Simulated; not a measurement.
# WSe2: response to strain, part 2 of 3

WSe2 is deformed so: equal xx and yy strain of -3 %. What stress and forces result, by LAPW, PAW and all-electron datasets made for the crystal?

DFT PBE; a database cell (COD). «Crystal datasets» are all-electron PAW datasets made for this crystal.

### Step 4. PAW with frozen cores

Input file input.yaml:

```yaml
crystal:
  lattice:
    - [3.191298497, 0.0, 0.0]
    - [-1.5956492484, 2.7637455694, 0.0]
    - [0.0, 0.0, 12.97]
  atoms:
    - { symbol: W, position: [0.3333333333, 0.6666666667, 0.25] }
    - { symbol: W, position: [0.6666666667, 0.3333333333, 0.75] }
    - { symbol: Se, position: [0.3333333333, 0.6666666667, 0.621] }
    - { symbol: Se, position: [0.6666666667, 0.3333333333, 0.121] }
    - { symbol: Se, position: [0.3333333333, 0.6666666667, 0.879] }
    - { symbol: Se, position: [0.6666666667, 0.3333333333, 0.379] }
kpoints:
  mp_grid: { grid: [11, 11, 3] }
scf:
  occupations: { method: fermi_dirac, width: 0.08 }
hamiltonian:
  xc: pbe
  pseudopotentials: { kind: paw }
output:
  forces: true
  stress: true
  eigenvalues: true
  efg: { contact_densities: true }
  write_density: true
  write_potential: true
  elf: true
  volumetric_format: npy
```

Command:

```console
> dft run input.yaml --threads 2 --pin off --max-ram 6144MiB --backend cpu --events-out ev --progress --plain --runs-dir out
```

What it wrote:

```text
W: output.efg is read without spin–orbit coupling, which moves field gradients at and beside such atoms by some per cent and up to a factor of two; PAW files take it under magnetization.noncollinear and magnetization.spin_orbit
Engine: dft
Pseudopotentials: kind: paw
Pseudopotential: W, paw, valence charge 14, recommended cutoff 420 eV (normal)
Pseudopotential: Se, paw, valence charge 16, recommended cutoff 420 eV (normal)
Functional definition: PBE
  parameter kappa = 0.804
  parameter beta = 0.06672455060314922
  exchange = pbe_x(kappa = kappa, mu = beta*pi^2/3)
  correlation = pbe_c(beta = beta)
Crystal: 6 atoms, lattice volume = 114.395 Å³
Basis set: ecut = 420 eV, 2263 PW (Γ), exchange–correlation on 48×48×180 points (8 copies of the dense FFT grid, shifted against one another)
Bands: 56, of which v1, the nominal top of the filled ones, is band 46 counted from 1 (45 counted from 0)
Symmetry: 24 space group operations
Space group: P63/mmc (ITA 194), of the structure as read, at distance tolerance 4.9e-5 Å
k-points: 32 of 363
Non-local potential: W, projectors of the file, l = 0: 3, l = 1: 2, l = 2: 2, l = 3: 1
Non-local potential: Se, projectors of the file, l = 0: 2, l = 1: 2, l = 2: 3, l = 3: 1
PAW form: soft (Blöchl's): semilocal exchange-correlation on the pseudo side does not see the compensation charge
PAW one-centre angular grid: W, 590 points (default); XC on 64 Gauss nodes
PAW one-centre angular grid: Se, 590 points (default); XC on 64 Gauss nodes
Initial density: superposition of atomic densities (neutral atoms: chi_scale 0, normalization atom), corrected by the library's trained network
Initial wavefunctions: pseudopotential atomic-orbital guess
Functional: x = pbe(κ = 0.804, μ = 0.2195149727645171), c = pbe(β = 0.06672455060314922)
SCF iter   1: F=—  HF=-42648.815775 eV  |F-HF|=—  |Δ(HF+E_count)|=         —  Δρ=4.72e-3  dr2=6.62e-3  ethr=1.77e-3  ⟨swp⟩=6.0  Hψ=6506  notcnv=0
preconditioner: auto → Resta (q_TF=auto, 2.631 Å⁻¹)  ε∞=5.9  [insulator: Δε(μ)=0.991 eV  Ē_g=9.403 eV  σ=0.080 eV  W_gap=1.00  n_scr=40 (ndim 8)  ℏωp=20.8 eV  f_vac=0.038  D(μ)=0.00/eV (n_scr^D=0)  ε∞_Penn≈5.9]
SCF iter   2: F=—  HF=-42648.823631 eV  |F-HF|=—  |Δ(HF+E_count)|=   7.86e-3  Δρ=2.73e-3  dr2=2.25e-3  ethr=7.19e-6  ⟨swp⟩=2.0  Hψ=2918  notcnv=0
SCF iter   3: F=—  HF=-42648.827744 eV  |F-HF|=—  |Δ(HF+E_count)|=   4.11e-3  Δρ=3.98e-4  dr2=4.29e-4  ethr=2.45e-6  ⟨swp⟩=2.0  Hψ=2304  notcnv=0
SCF iter   4: F=—  HF=-42648.827696 eV  |F-HF|=—  |Δ(HF+E_count)|=   4.79e-5  Δρ=1.11e-4  dr2=8.52e-6  ethr=4.66e-7  ⟨swp⟩=2.3  Hψ=2372  notcnv=0
SCF iter   5: F=—  HF=-42648.827682 eV  |F-HF|=—  |Δ(HF+E_count)|=   1.45e-5  Δρ=3.65e-5  dr2=1.11e-6  ethr=9.27e-9  ⟨swp⟩=2.0  Hψ=2297  notcnv=0
SCF iter   6: F=—  HF=-42648.827683 eV  |F-HF|=—  |Δ(HF+E_count)|=   1.24e-6  Δρ=7.23e-6  dr2=1.37e-7  ethr=1.21e-9  ⟨swp⟩=2.0  Hψ=2311  notcnv=0
SCF iter   7: F=-42648.827683 eV  HF=-42648.827683 eV  |F-HF|=1.07e-8  |Δ(HF+E_count)|=   3.38e-8  Δρ=2.08e-6  dr2=1.61e-8  ethr=1.09e-10  ⟨swp⟩=12.8  Hψ=11777  notcnv=0
SCF 1 converged in 7 iterations: F = -42648.827683 eV  dr2 = 1.61e-8
SCF converged after 7 iterations
Free energy (F): -42648.827683 eV
Harris-Foulkes:  -42648.827683 eV  (|F-HF|=1.07e-8)
Internal energy: -42648.827600 eV  (E = F + TS)
E sigma→0 (E₀):  -42648.827641 eV
Entropy (-TS):   -0.000083 eV (-0.014 meV/atom)
Fermi energy:    14.392913 eV
--- Per-component energies (eV) ---
  E_band       = -1587.740139
  E_kinetic    = 1390.406201
  E_local      = -11180.059932  (includes V_loc(G=0)·N_el)
  E_nonlocal   = -2380.015992
  E_hartree    = 5418.280747
  E_xc         = -957.631499
  E_vxc        = -879.652493  (∫ρ·V_xc dr)
  E_paw        = -24770.850980  (= ΣΔE_a)
  E_vpaw       = 625.032359  (= ΣTr[D̂ρ^β])
  E_aug_tail   = -0.002472  (compensation charges beyond the density's cutoff)
  E_ewald      = -10168.953674
  E_smearing   = -0.000083  (= −TS)
  E_closure    = -0.000000  (closes the sum)
  Σ components = -42648.827683   (vs F -42648.827683, Δ=0.00e0)
--- Forces (eV/Å), atoms counted from 1 ---
  atom   1  W      0.00000000    -0.00000000    -0.00000000
  atom   2  W     -0.00000000     0.00000000     0.00000000
  atom   3  Se     0.00000000    -0.00000000    -0.89173578
  atom   4  Se     0.00000000     0.00000000    -0.89173578
  atom   5  Se     0.00000000    -0.00000000     0.89173578
  atom   6  Se     0.00000000     0.00000000     0.89173578
  max |Σ_I F_I| component: 1.11e-16 eV/Å
--- Stress (GPa, compression-positive) ---
       14.201639       0.000000      -0.000000
       -0.000000      14.201639      -0.000000
       -0.000000      -0.000000      11.720918
  P = ⅓ Tr σ = 13.3747 GPa (133.747 kbar)
--- PAW observables at the nuclei: V_zz in 10²¹ V/m², potentials from the cell's mean, atoms counted from 1 ---
  atom   1  W  V_zz =   -15.228079   η = 0.0000   by run symmetry: allowed
            electrostatic potential = -14808.611756 V   contact ρ = 8821978.166240 e/Å³
  atom   2  W  V_zz =   -15.228079   η = 0.0000   by run symmetry: allowed
            electrostatic potential = -14808.611756 V   contact ρ = 8821978.166240 e/Å³
  atom   3  Se V_zz =    -7.416594   η = 0.0000   by run symmetry: allowed
            electrostatic potential = -4716.965644 V   contact ρ = 262885.897109 e/Å³
  atom   4  Se V_zz =    -7.416594   η = 0.0000   by run symmetry: allowed
            electrostatic potential = -4716.965644 V   contact ρ = 262885.897109 e/Å³
  atom   5  Se V_zz =    -7.416594   η = 0.0000   by run symmetry: allowed
            electrostatic potential = -4716.965644 V   contact ρ = 262885.897109 e/Å³
  atom   6  Se V_zz =    -7.416594   η = 0.0000   by run symmetry: allowed
            electrostatic potential = -4716.965644 V   contact ρ = 262885.897109 e/Å³
--- Band table (eV; the first three rows and the last of 32) ---
  k-point 0: bands = ["-60.0526", "-60.0526", "-33.8314", "-33.8314", "-33.8313", "-33.8313", "-33.8306", "-33.8306", "-33.8306", "-33.8306", "-33.8013", "-33.8013", "-33.8010", "-33.8010", "-33.7999", "-33.7999", "-33.7996", "-33.7996", "-33.7895", "-33.7891", "-33.7872", "-33.7869", "-24.4305", "-24.4304", "-24.1999", "-24.1999", "-24.1998", "-24.1998", "-1.6591", "-1.4067", "-0.4045", "0.0276", "6.5271", "7.6353", "10.1047", "11.4072", "11.4072", "11.4211", "11.4211", "12.5989", "12.6428", "12.6428", "12.6914", "12.6914", "12.7320", "13.9134", "17.0034", "17.0034", "17.0544", "17.0544", "17.1031", "17.1031", "17.3079", "17.3079", "19.1424", "19.7003"]
  k-point 1: bands = ["-60.0526", "-60.0526", "-33.8313", "-33.8313", "-33.8313", "-33.8313", "-33.8306", "-33.8306", "-33.8306", "-33.8306", "-33.8012", "-33.8012", "-33.8010", "-33.8010", "-33.7998", "-33.7998", "-33.7997", "-33.7997", "-33.7894", "-33.7892", "-33.7871", "-33.7869", "-24.4304", "-24.4304", "-24.1999", "-24.1999", "-24.1999", "-24.1999", "-1.6078", "-1.4849", "-0.2835", "-0.0708", "6.7469", "7.2771", "10.6302", "11.4106", "11.4106", "11.4176", "11.4176", "11.6565", "12.6549", "12.6549", "12.6792", "12.6792", "13.4029", "13.7966", "17.0053", "17.0053", "17.0212", "17.0212", "17.1743", "17.1743", "17.2672", "17.2672", "19.2984", "19.5780"]
  k-point 2: bands = ["-60.0514", "-60.0514", "-33.8313", "-33.8312", "-33.8308", "-33.8308", "-33.8307", "-33.8307", "-33.8301", "-33.8301", "-33.8014", "-33.8014", "-33.8011", "-33.8010", "-33.8002", "-33.8000", "-33.7999", "-33.7996", "-33.7892", "-33.7889", "-33.7869", "-33.7866", "-24.4248", "-24.4248", "-24.2266", "-24.2266", "-24.2060", "-24.2060", "-1.5170", "-1.2649", "-0.3256", "0.0938", "6.7052", "7.8143", "9.9947", "11.0024", "11.0296", "11.5433", "11.5651", "11.8694", "12.4024", "12.4587", "12.5675", "12.6511", "13.1278", "13.7395", "16.6193", "16.7476", "16.7901", "16.7921", "16.8982", "17.1392", "17.2060", "17.3154", "19.8694", "20.3710"]
  k-point 31: bands = ["-60.0344", "-60.0344", "-33.8294", "-33.8293", "-33.8278", "-33.8278", "-33.8264", "-33.8264", "-33.8263", "-33.8263", "-33.8040", "-33.8037", "-33.8029", "-33.8029", "-33.8015", "-33.8013", "-33.8012", "-33.8012", "-33.7861", "-33.7861", "-33.7834", "-33.7833", "-24.4622", "-24.4622", "-24.3891", "-24.3891", "-24.3512", "-24.3512", "1.1312", "1.1395", "1.1760", "1.1822", "7.8726", "7.8875", "7.9599", "8.0016", "9.2434", "9.2471", "9.6652", "9.7399", "10.3078", "10.3951", "11.1626", "11.2980", "13.5284", "13.6692", "15.8237", "15.8470", "16.2067", "16.7878", "17.3372", "17.4498", "18.7055", "18.9823", "20.0016", "20.2414"]
```

Run time: 8.2 s. Hardware: 2 threads of Arm Neoverse V2, shared host; peak memory 0.56 GiB.

Result: pressure 13.37 GPa; gap on the k mesh 1.00 eV (an odd mesh misses the zone boundary); largest force 0.892 eV/Å; Vzz W1 -15.23 (η = 0.00), Se3 -7.42 (η = 0.00) (10²¹ V/m²).

Density in a lattice plane of the grid's cell (edges 3.19 and 12.97 Å, at 0.333 of the third edge), which holds W and Se.

Ten even steps from '0' (0.04 e/Å³) to '9' (20.64 e/Å³):
```
000000
000000
000000
000010
000222
000010
000000
000000
000000
000000
000000
000191
000161
000000
000000
000000
000161
000191
000000
000000
```
Columns run along the first of these edges and rows up along the second, over one cell in 6 and 20 even steps from the bottom left corner. Atoms in the plane (fractional): W at (0.67, 0.75), Se at (0.67, 0.12), Se at (0.67, 0.38).

ELF in the same plane.

Values, 12 rows by 6 columns:
```
0.64 0.74 0.62 0.23 0.07 0.22
0.59 0.64 0.57 0.27 0.22 0.27
0.22 0.35 0.25 0.71 0.07 0.68
0.58 0.64 0.57 0.28 0.24 0.27
0.64 0.74 0.63 0.23 0.08 0.22
0.05 0.07 0.06 0.18 0.33 0.18
0.64 0.13 0.63 0.82 0.70 0.82
0.58 0.20 0.57 0.72 0.56 0.72
0.22 0.38 0.25 0.20 0.20 0.21
0.59 0.20 0.57 0.73 0.57 0.72
0.64 0.13 0.63 0.82 0.69 0.81
0.05 0.06 0.05 0.14 0.31 0.14
```
Columns run along the first of these edges and rows up along the second, over one cell in 6 and 12 even steps from the bottom left corner. Atoms in the plane (fractional): W at (0.67, 0.75), Se at (0.67, 0.12), Se at (0.67, 0.38).

Both are smooth fields of the valence electrons: close to the nuclei they are not physical.

The highest ELF values outside the cores: 0.89 beside Se, off the lines to its neighbours, 0.9 Å from Se; 0.79 on the Se–W line, 0.8 Å from Se; 0.52 between the atoms, 1.8 Å from W.

[end of part 2 of 3]
